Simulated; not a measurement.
# SiO2: the cost of one run

Computed with an electronic-structure code (DFT PBE, scalar-relativistic, plane waves, PAW, unless a step's input says otherwise).

73 further runs of the same task are left out: 73 set aside as unsound or not needed. Runs told in other sessions of the task aren't counted.

### Step 1. The structure to begin with

It takes space group P3_121 (No. 152, trigonal). The conventional cell has a = 5.022 Å, b = 5.022 Å, c = 5.510 Å, α = 90.00°, β = 90.00°, γ = 120.00°. Around Si (site symmetry 2) lie 4 O at 1.63 Å. O (site symmetry 1) is surrounded by 2 Si at 1.63 Å.

As a file:

```
Si O
1.0
     5.02160    0.00000    0.00000
    -2.51080    4.34884    0.00000
     0.00000    0.00000    5.50970
Si O
3 6
Direct
  0.47661 0.00000 0.33333
  0.00000 0.47661 0.66667
  0.52339 0.52339 0.00000
  0.41453 0.25570 0.20539
  0.74430 0.15883 0.53872
  0.84117 0.58547 0.87205
  0.25570 0.41453 0.79461
  0.15883 0.74430 0.46128
  0.58547 0.84117 0.12795
```

It is the result of an earlier relaxation at this level (volume 13.37 Å³/atom; gap on the mesh: 5.68 eV).

### Step 2. Plan of the line

Atoms count from 1 in the order of the input.

The energy is mapped over a free internal coordinate and the cell.

The axes are (1) shift of Si1 along [1 0 0], its symmetry partners moved as symmetry demands (measured in the relaxed cell): 11 values from −0.15 Å; (2) c/a of the conventional cell at fixed volume: 11 values from 0.878 to 1.317.

Nothing else is relaxed (all other coordinates fixed). Energies count from the relaxed crystal. Points are written as (first, second).

### Step 3. Grid point (−0.03 Å, 0.878)

Contents of input.yaml:

```yaml
crystal:
  lattice:
    - [5.4092762961, 0.0, 0.0]
    - [-2.704638148, 4.6845706885, 0.0]
    - [0.0, 0.0, 4.7482627327]
  atoms:
    - { symbol: Si, position: [0.4706349354, 0.0, 0.3333333333] }
    - { symbol: Si, position: [0.0, 0.4706349354, 0.6666666667] }
    - { symbol: Si, position: [0.5293650646, 0.5293650646, 0.0] }
    - { symbol: O, position: [0.4145274489, 0.2557006051, 0.205385241] }
    - { symbol: O, position: [0.7442993949, 0.1588268438, 0.5387185743] }
    - { symbol: O, position: [0.8411731562, 0.5854725511, 0.8720519076] }
    - { symbol: O, position: [0.2557006051, 0.4145274489, 0.794614759] }
    - { symbol: O, position: [0.1588268438, 0.7442993949, 0.4612814257] }
    - { symbol: O, position: [0.5854725511, 0.8411731562, 0.1279480924] }
basis:
  ecutwfc: 520.0
kpoints:
  mp_grid: { grid: [6, 6, 4] }
hamiltonian:
  xc: pbe
  pseudopotentials: { kind: paw, paw: { folder: soft_1 } }
scf:
  occupations: { method: gaussian, width: 0.05 }
output:
  forces: true
  stress: true
  eigenvalues: true
```

Started as:

```sh
dft run input.yaml --threads 2 --pin off --max-ram 4096MiB --backend cpu --events-out ev --progress --plain --runs-dir out
```

What time and memory should one allow on 2 threads of AMD EPYC 9R45 (Zen 5), shared host?

About 1.8 s, with a peak of 0.46 GiB.
